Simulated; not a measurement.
# GeH₁₄N₂Si₄: single points with varied inputs, part 2 of 2

Gaussian basis; the settings change from run to run.

### 7 wB97X-V/def2-mTZVPP

Set apart from the defaults: a grid of angular degree 23, finite nuclei, the search for lower states set to light.

in.yaml

```yaml
crystal:
  periodic: [false, false, false]
  atoms:
    - {symbol: Si, position_ang: [1.595359, -2.157472, -1.267641]}
    - {symbol: N, position_ang: [0.382733, -0.929677, -1.129333]}
    - {symbol: Si, position_ang: [0.351555, 0.423124, -2.213358]}
    - {symbol: Ge, position_ang: [-0.869512, -0.999394, 0.223339]}
    - {symbol: N, position_ang: [-0.724635, 0.547679, 1.218057]}
    - {symbol: Si, position_ang: [-2.083037, 1.607448, 1.386915]}
    - {symbol: Si, position_ang: [0.810287, 0.936863, 1.923798]}
    - {symbol: H, position_ang: [2.200338, -2.452306, 0.058250]}
    - {symbol: H, position_ang: [2.645827, -1.658387, -2.194912]}
    - {symbol: H, position_ang: [1.046724, -3.430753, -1.810011]}
    - {symbol: H, position_ang: [1.413865, 1.417246, -1.902813]}
    - {symbol: H, position_ang: [0.540060, -0.031596, -3.616691]}
    - {symbol: H, position_ang: [-0.973325, 1.086547, -2.082643]}
    - {symbol: H, position_ang: [-2.299101, -1.019138, -0.341930]}
    - {symbol: H, position_ang: [-0.531737, -2.238723, 1.067614]}
    - {symbol: H, position_ang: [-1.595298, 2.878242, 1.986573]}
    - {symbol: H, position_ang: [-3.133999, 1.032809, 2.270936]}
    - {symbol: H, position_ang: [-2.706027, 1.887941, 0.066137]}
    - {symbol: H, position_ang: [1.654625, -0.287204, 1.887397]}
    - {symbol: H, position_ang: [0.640240, 1.376742, 3.334164]}
    - {symbol: H, position_ang: [1.510558, 2.020509, 1.183251]}
basis:
  gaussian: {orbitals: def2-mTZVPP, final_grid: {core_spheres: 8, valence_spheres: 7, degree: 23}, nuclear_model: gaussian}
hamiltonian: {xc: {name: wB97X-V}}
scf: {lower_state_search: light}
output: {forces: true}
```

Started as:

```console
dft run in.yaml --threads 4 --pin off --events-out ev --progress --plain --max-ram 46080MiB --backend cpu
```

The log of the run:

```text
Functional definition: wB97X-V
  name "wB97X-V"
  cite "Mardirossian & Head-Gordon, Phys. Chem. Chem. Phys. 16, 9904 (2014) doi:10.1039/C3CP54374A"
  cite "Becke, J. Chem. Phys. 107, 8554 (1997) doi:10.1063/1.475007"
  cite "Vydrov & Van Voorhis, J. Chem. Phys. 133, 244103 (2010) doi:10.1063/1.3521275"
  parameter omega = 0.3/bohr
  parameter cx = 0.167
  parameter cx1 = 0.603
  parameter cx2 = 1.194
  parameter css0 = 0.556
  parameter css1 = -0.257
  parameter cos0 = 1.219
  parameter cos1 = -1.850
  parameter b = 6.0
  parameter c = 0.01
  exchange = spin_sum(e_x_unif_sr(omega)*poly(b97_u_x, 1 - cx, cx1, cx2)) + cx*exact_x_sr(omega) + exact_x_lr(omega)
  correlation = spin_sum(e_c_pw_same_spin*poly(b97_u_same, css0, css1))
      + integral(e_c_pw_opposite_spin*poly(b97_u_opposite, cos0, cos1)) + vv10(b, c)
2446 factors; integrals over basis functions are off by at most 1.4e-3 eV
757 factors; integrals over basis functions are off by at most 2.6e-6 eV
mean field evaluation 1: about -91220.2760 eV, gradient 7.4e1 eV
mean field evaluation 2: about -91217.1524 eV, gradient 8.1e1 eV
mean field evaluation 4: about -91229.9432 eV, gradient 1.1e0 eV
mean field evaluation 8: about -91229.9743 eV, gradient 1.4e-1 eV
mean field evaluation 16: about -91229.9743 eV, gradient 5.7e-5 eV
mean field -91229.97433497 eV, -3352.6397189127 hartree, gradient 5.7e-5 eV, S^2 0.000000; 0 other end points of the search recorded, 0 dependent functions left out
the calculation of the forces begins
reference -91229.97433152 eV, -3352.6397187857 hartree; 58, 58 occupied and 204, 204 virtual orbitals, 2446 factors
Total energy: -91229.97433152 eV, -3352.6397187857 hartree
Atom 0 at     1.595359    -2.157472    -1.267641 Å, force     0.173847    -0.166056    -0.020119 eV/Å
Atom 1 at     0.382733    -0.929677    -1.129333 Å, force    -0.103871    -0.029673     0.099529 eV/Å
Atom 2 at     0.351555     0.423124    -2.213358 Å, force    -0.007268     0.187506    -0.151032 eV/Å
Atom 3 at    -0.869512    -0.999394     0.223339 Å, force    -0.072750    -0.083067     0.019514 eV/Å
Atom 4 at    -0.724635     0.547679     1.218057 Å, force    -0.030822    -0.128832    -0.067589 eV/Å
Atom 5 at    -2.083037     1.607448     1.386915 Å, force    -0.186486     0.153063     0.025311 eV/Å
Atom 6 at     0.810287     0.936863     1.923798 Å, force     0.213686     0.051533     0.099533 eV/Å
Atom 7 at     2.200338    -2.452306     0.058250 Å, force    -0.011263     0.002463    -0.032157 eV/Å
Atom 8 at     2.645827    -1.658387    -2.194912 Å, force    -0.018596    -0.014173     0.017464 eV/Å
Atom 9 at     1.046724    -3.430753    -1.810011 Å, force     0.013083     0.028808     0.013490 eV/Å
Atom 10 at     1.413865     1.417246    -1.902813 Å, force    -0.019521    -0.023056    -0.008045 eV/Å
Atom 11 at     0.540060    -0.031596    -3.616691 Å, force    -0.002956     0.010499     0.028606 eV/Å
Atom 12 at    -0.973325     1.086547    -2.082643 Å, force     0.023079    -0.007909    -0.006535 eV/Å
Atom 13 at    -2.299101    -1.019138    -0.341930 Å, force     0.067847    -0.017218     0.034739 eV/Å
Atom 14 at    -0.531737    -2.238723     1.067614 Å, force    -0.035151     0.055005    -0.043559 eV/Å
Atom 15 at    -1.595298     2.878242     1.986573 Å, force    -0.014162    -0.023011    -0.011708 eV/Å
Atom 16 at    -3.133999     1.032809     2.270936 Å, force     0.023381     0.013817    -0.021130 eV/Å
Atom 17 at    -2.706027     1.887941     0.066137 Å, force     0.010482    -0.003993     0.031856 eV/Å
Atom 18 at     1.654625    -0.287204     1.887397 Å, force    -0.009890     0.021839     0.004135 eV/Å
Atom 19 at     0.640240     1.376742     3.334164 Å, force     0.004261    -0.007938    -0.029045 eV/Å
Atom 20 at     1.510558     2.020509     1.183251 Å, force    -0.016928    -0.019608     0.016742 eV/Å
Dipole moment:    -0.098212    -0.113751     0.025585 e Å
```

Wall time 15 s (4 threads of AMD EPYC 7R13, shared host); peak memory 1.5 GiB.

Largest force 0.243 eV/Å, dipole 0.73 D.

### 8 PBE0-DH/def2-TZVP

Options: atoms shaken by 0.08 Å, a grid of angular degree 11, the search for lower states set to light.

in.yaml

```yaml
crystal:
  periodic: [false, false, false]
  atoms:
    - {symbol: Si, position_ang: [1.611204, -2.154477, -1.204741]}
    - {symbol: N, position_ang: [0.217750, -1.094873, -1.012788]}
    - {symbol: Si, position_ang: [0.182089, 0.322748, -2.289031]}
    - {symbol: Ge, position_ang: [-0.849482, -0.896535, 0.109320]}
    - {symbol: N, position_ang: [-0.730865, 0.479090, 1.117249]}
    - {symbol: Si, position_ang: [-2.050961, 1.538189, 1.394557]}
    - {symbol: Si, position_ang: [0.820843, 0.870565, 1.931578]}
    - {symbol: H, position_ang: [2.169285, -2.442737, -0.055358]}
    - {symbol: H, position_ang: [2.589025, -1.598441, -2.224323]}
    - {symbol: H, position_ang: [0.941706, -3.478671, -1.953392]}
    - {symbol: H, position_ang: [1.630200, 1.401821, -1.889748]}
    - {symbol: H, position_ang: [0.599312, 0.008735, -3.528711]}
    - {symbol: H, position_ang: [-1.046447, 1.120124, -2.238745]}
    - {symbol: H, position_ang: [-2.404464, -0.875152, -0.355108]}
    - {symbol: H, position_ang: [-0.601754, -2.337174, 1.246826]}
    - {symbol: H, position_ang: [-1.594674, 2.922130, 1.917555]}
    - {symbol: H, position_ang: [-3.103985, 0.942824, 2.384221]}
    - {symbol: H, position_ang: [-2.687402, 1.868603, 0.078971]}
    - {symbol: H, position_ang: [1.565876, -0.114335, 1.878187]}
    - {symbol: H, position_ang: [0.472539, 1.429728, 3.481533]}
    - {symbol: H, position_ang: [1.495186, 2.171304, 1.037468]}
basis:
  gaussian: {orbitals: def2-TZVP, final_grid: {core_spheres: 5, valence_spheres: 4, degree: 11}}
hamiltonian: {xc: {name: PBE0-DH}}
scf: {lower_state_search: light}
output: {forces: true}
```

Started as:

```console
dft run in.yaml --threads 4 --pin off --events-out ev --progress --plain --max-ram 46080MiB --backend cuda --devices 0, --max-vram 37GiB
```

The log of the run:

```text
Functional definition: PBE0-DH
  name "PBE0-DH"
  cite "Brémond & Adamo, J. Chem. Phys. 135, 024106 (2011) doi:10.1063/1.3604569"
  cite "Perdew, Burke & Ernzerhof, Phys. Rev. Lett. 77, 3865 (1996) doi:10.1103/PhysRevLett.77.3865"
  parameter a = 1/2
  parameter c = 1/8
  exchange = (1 - a)*pbe_x + a*exact_x
  correlation = (1 - c)*pbe_c + c*(mp2_os + mp2_ss)
2295 factors; integrals over basis functions are off by at most 1.2e-3 eV
mean field evaluation 1: about -91192.9707 eV, gradient 7.0e1 eV
mean field evaluation 2: about -91193.1414 eV, gradient 7.0e1 eV
mean field evaluation 4: about -91201.7674 eV, gradient 7.9e0 eV
mean field evaluation 8: about -91201.9291 eV, gradient 5.8e-1 eV
mean field evaluation 16: about -91201.9297 eV, gradient 2.1e-4 eV
mean field -91201.92969245 eV, -3351.6090973091 hartree, gradient 6.2e-6 eV, S^2 0.000000; 0 other end points of the search recorded, 0 dependent functions left out
31 core orbitals not correlated: weight in the atoms' cores, before any rotation towards them, 1.000 or more for the frozen orbitals, at most 0.000 for the correlated occupied ones
reference -91201.92972462 eV, -3351.6090984915 hartree; 27, 27 occupied and 284, 284 virtual orbitals, 2295 factors
second order -39.27724083 eV of doubles, -0.00000000 eV of singles
the calculation of the forces begins
Total energy: -91206.83937972 eV, -3351.7895249886 hartree
Atom 0 at     1.611204    -2.154477    -1.204741 Å, force    -3.485290    -0.763671    -5.646049 eV/Å
Atom 1 at     0.217750    -1.094873    -1.012788 Å, force     8.315812     1.125737   -10.694159 eV/Å
Atom 2 at     0.182089     0.322748    -2.289031 Å, force     2.930594     1.308447     4.916377 eV/Å
Atom 3 at    -0.849482    -0.896535     0.109320 Å, force    -9.312491    -4.471100     8.219206 eV/Å
Atom 4 at    -0.730865     0.479090     1.117249 Å, force     1.903370     3.543005     3.010828 eV/Å
Atom 5 at    -2.050961     1.538189     1.394557 Å, force    -1.011384     0.938607     0.563652 eV/Å
Atom 6 at     0.820843     0.870565     1.931578 Å, force    -5.540626     9.050776     0.196481 eV/Å
Atom 7 at     2.169285    -2.442737    -0.055358 Å, force     1.936545    -0.919704     3.957655 eV/Å
Atom 8 at     2.589025    -1.598441    -2.224323 Å, force    -0.414197    -0.008201     0.582163 eV/Å
Atom 9 at     0.941706    -3.478671    -1.953392 Å, force     1.186895     1.556732     1.136355 eV/Å
Atom 10 at     1.630200     1.401821    -1.889748 Å, force    -2.592292    -1.673875    -0.408881 eV/Å
Atom 11 at     0.599312     0.008735    -3.528711 Å, force     0.476012    -1.309243    -3.050544 eV/Å
Atom 12 at    -1.046447     1.120124    -2.238745 Å, force    -0.260187    -0.219402     0.176395 eV/Å
Atom 13 at    -2.404464    -0.875152    -0.355108 Å, force     1.112781    -0.080935     0.160683 eV/Å
Atom 14 at    -0.601754    -2.337174     1.246826 Å, force    -0.389200     1.888450    -1.629955 eV/Å
Atom 15 at    -1.594674     2.922130     1.917555 Å, force    -0.124028    -1.062163    -0.130291 eV/Å
Atom 16 at    -3.103985     0.942824     2.384221 Å, force     0.830132     0.485398    -0.821021 eV/Å
Atom 17 at    -2.687402     1.868603     0.078971 Å, force    -0.072173    -0.236362     0.287106 eV/Å
Atom 18 at     1.565876    -0.114335     1.878187 Å, force     4.734104    -6.233805    -0.120705 eV/Å
Atom 19 at     0.472539     1.429728     3.481533 Å, force     0.639499    -0.923965    -2.275939 eV/Å
Atom 20 at     1.495186     2.171304     1.037468 Å, force    -0.863875    -1.994728     1.570644 eV/Å
Dipole moment:     0.223972    -0.015410    -0.293906 e Å
```

Run time: 8 s. Hardware: 1 × H100 (card shared with other runs) with 4 threads of AMD EPYC 7R13, shared host; peak host memory 2.2 GiB.

Largest force 13.594 eV/Å, dipole 1.78 D.

### 9 wB97M-V/aug-pcseg-2

Options: high accuracy.

in.yaml

```yaml
crystal:
  periodic: [false, false, false]
  atoms:
    - {symbol: Si, position_ang: [1.595359, -2.157472, -1.267641]}
    - {symbol: N, position_ang: [0.382733, -0.929677, -1.129333]}
    - {symbol: Si, position_ang: [0.351555, 0.423124, -2.213358]}
    - {symbol: Ge, position_ang: [-0.869512, -0.999394, 0.223339]}
    - {symbol: N, position_ang: [-0.724635, 0.547679, 1.218057]}
    - {symbol: Si, position_ang: [-2.083037, 1.607448, 1.386915]}
    - {symbol: Si, position_ang: [0.810287, 0.936863, 1.923798]}
    - {symbol: H, position_ang: [2.200338, -2.452306, 0.058250]}
    - {symbol: H, position_ang: [2.645827, -1.658387, -2.194912]}
    - {symbol: H, position_ang: [1.046724, -3.430753, -1.810011]}
    - {symbol: H, position_ang: [1.413865, 1.417246, -1.902813]}
    - {symbol: H, position_ang: [0.540060, -0.031596, -3.616691]}
    - {symbol: H, position_ang: [-0.973325, 1.086547, -2.082643]}
    - {symbol: H, position_ang: [-2.299101, -1.019138, -0.341930]}
    - {symbol: H, position_ang: [-0.531737, -2.238723, 1.067614]}
    - {symbol: H, position_ang: [-1.595298, 2.878242, 1.986573]}
    - {symbol: H, position_ang: [-3.133999, 1.032809, 2.270936]}
    - {symbol: H, position_ang: [-2.706027, 1.887941, 0.066137]}
    - {symbol: H, position_ang: [1.654625, -0.287204, 1.887397]}
    - {symbol: H, position_ang: [0.640240, 1.376742, 3.334164]}
    - {symbol: H, position_ang: [1.510558, 2.020509, 1.183251]}
basis:
  gaussian: {orbitals: aug-pcseg-2}
hamiltonian: {xc: {name: wB97M-V}}
accuracy: high
```

Launched as before.

The log of the run:

```text
Functional definition: wB97M-V
  name "wB97M-V"
  cite "Mardirossian & Head-Gordon, J. Chem. Phys. 144, 214110 (2016) doi:10.1063/1.4952647"
  cite "Becke, J. Chem. Phys. 107, 8554 (1997) doi:10.1063/1.475007"
  cite "Vydrov & Van Voorhis, J. Chem. Phys. 133, 244103 (2010) doi:10.1063/1.3521275"
  # Of w^i u^j: cxij and so on, Table III.
  parameter omega = 0.3/bohr
  parameter cx = 0.15
  parameter cx01 = 1.007
  parameter cx10 = 0.259
  parameter css00 = 0.443
  parameter css04 = -1.437
  parameter css10 = -4.535
  parameter css20 = -3.390
  parameter css43 = 4.278
  parameter cos00 = 1.000
  parameter cos10 = 1.358
  parameter cos20 = 2.924
  parameter cos21 = -8.812
  parameter cos60 = -1.390
  parameter cos61 = 9.142
  parameter b = 6.0
  parameter c = 0.01
  gx(w, u) = 1 - cx + cx01*u + cx10*w
  gss(w, u) = css00 + css04*u^4 + css10*w + css20*w^2 + css43*w^4*u^3
  gos(w, u) = cos00 + cos10*w + (cos20 + cos21*u)*w^2 + (cos60 + cos61*u)*w^6
  exchange = spin_sum(e_x_unif_sr(omega)*gx(b97_w, b97_u_x)) + cx*exact_x_sr(omega) + exact_x_lr(omega)
  correlation = spin_sum(e_c_pw_mod_same_spin*gss(b97_w, b97_u_same))
      + integral(e_c_pw_mod_opposite_spin*gos(b97_w_opposite, b97_u_opposite)) + vv10(b, c)
10039 factors; integrals over basis functions are off by at most 6.4e-9 eV
1525 factors; integrals over basis functions are off by at most 2.5e-9 eV
mean field evaluation 1: about -91223.9905 eV, gradient 7.9e1 eV
mean field evaluation 2: about -91218.6781 eV, gradient 9.0e1 eV
mean field evaluation 4: about -91235.4937 eV, gradient 2.4e0 eV
mean field evaluation 8: about -91235.6932 eV, gradient 1.5e-1 eV
mean field evaluation 16: about -91235.6933 eV, gradient 1.9e-4 eV
mean field -91235.69329315 eV, -3352.8498867491 hartree, gradient 3.0e-8 eV, S^2 0.000000; 0 other end points of the search recorded, 0 dependent functions left out
reference -91235.69331092 eV, -3352.8498874024 hartree; 58, 58 occupied and 615, 615 virtual orbitals, 10039 factors
Total energy: -91235.69331092 eV, -3352.8498874024 hartree
```

Wall time 32 s (1 × H100 (card shared with other runs) with 4 threads of AMD EPYC 7R13, shared host); peak host memory 3.2 GiB.

### 10 B97/def2-TZVPD

This run has density fitting with cc-pVTZ-jkfit.

Changes to in.yaml since step 9:

```diff
@@ -25,4 +25,3 @@
 basis:
-  gaussian: {orbitals: aug-pcseg-2}
-hamiltonian: {xc: {name: wB97M-V}}
-accuracy: high
+  gaussian: {orbitals: def2-TZVPD, fitting: {mean_field: cc-pVTZ-jkfit}}
+hamiltonian: {xc: {name: B97}}
```

The command is unchanged.

The log of the run:

```text
Functional definition: B97
  name "B97"
  cite "Becke, J. Chem. Phys. 107, 8554 (1997) doi:10.1063/1.475007"
  parameter cx = 0.1943
  parameter cx0 = 0.8094
  parameter cx1 = 0.5073
  parameter cx2 = 0.7481
  parameter css0 = 0.1737
  parameter css1 = 2.3487
  parameter css2 = -2.4868
  parameter cos0 = 0.9454
  parameter cos1 = 0.7471
  parameter cos2 = -4.5961
  exchange = spin_sum(e_x_unif_s*poly(b97_u_x, cx0, cx1, cx2)) + cx*exact_x
  correlation = spin_sum(e_c_pw_same_spin*poly(b97_u_same, css0, css1, css2))
      + integral(e_c_pw_opposite_spin*poly(b97_u_opposite, cos0, cos1, cos2))
1269 factors; integrals over basis functions are off by at most 5.0e-1 eV
mean field evaluation 1: about -91220.0140 eV, gradient 8.8e1 eV
mean field evaluation 2: about -91180.7575 eV, gradient 1.5e2 eV
mean field evaluation 4: about -91233.7239 eV, gradient 8.5e0 eV
mean field evaluation 8: about -91233.8383 eV, gradient 3.5e-1 eV
mean field evaluation 16: about -91233.8386 eV, gradient 6.4e-5 eV
mean field -91233.83855710 eV, -3352.7817264564 hartree, gradient 6.4e-5 eV, S^2 0.000000; 0 other end points of the search recorded, 0 dependent functions left out
reference -91233.83860681 eV, -3352.7817282833 hartree; 58, 58 occupied and 368, 368 virtual orbitals, 1269 factors
Total energy: -91233.83860681 eV, -3352.7817282833 hartree
```

Run time: 2.8 s. Hardware: 1 × H100 (card shared with other runs) with 4 threads of AMD EPYC 7R13, shared host; peak host memory 0.97 GiB.

### 11 The runs in one table

```csv
level,charge,multiplicity,geometry,functions,energy (eV),time
PBE/def2-mTZVPP,1,2,shaken,262,-91201.036,17 s
BHLYP/def2-SVPD,1,2,relaxed,286,-91208.713,17 s
wB97X/6-31G,0,1,relaxed,127,-91221.633,6.5 s
PBE0-DH/aug-pcseg-2,0,1,relaxed,673,-91213.925,25 s
wPBEh/def2-TZVPD,0,1,shaken,426,-91216.113,2.1 s
wB97X-V/def2-mTZVPP,0,1,relaxed,262,-91229.974,15 s
PBE0-DH/def2-TZVP,0,1,shaken,342,-91206.839,8 s
wB97M-V/aug-pcseg-2,0,1,relaxed,673,-91235.693,32 s
B97/def2-TZVPD,0,1,relaxed,426,-91233.839,2.8 s
```

### 12 Summary of results

This closing draws on all 2 parts.

```
                                         quantity                      value
                                             runs                          9
                                         quickest    wPBEh/def2-TZVPD, 2.1 s
                                          slowest  wB97M-V/aug-pcseg-2, 32 s
spread of total energies, same state and geometry                    21.8 eV
                  dipole, same state and geometry             0.73 to 0.75 D
```

What this shows: Run time spans a factor of 15, from wPBEh/def2-TZVPD to wB97M-V/aug-pcseg-2. The jobs differ in tasks and options as well as level. The totals spread over 22 eV; they can't be compared across methods or bases. At the PBE0-D4/def2-TZVP geometry and in the same state, the sound runs without point charges leave forces up to 0.24 eV/Å (wB97X-V/def2-mTZVPP), against 13.6 eV/Å where the atoms were moved.
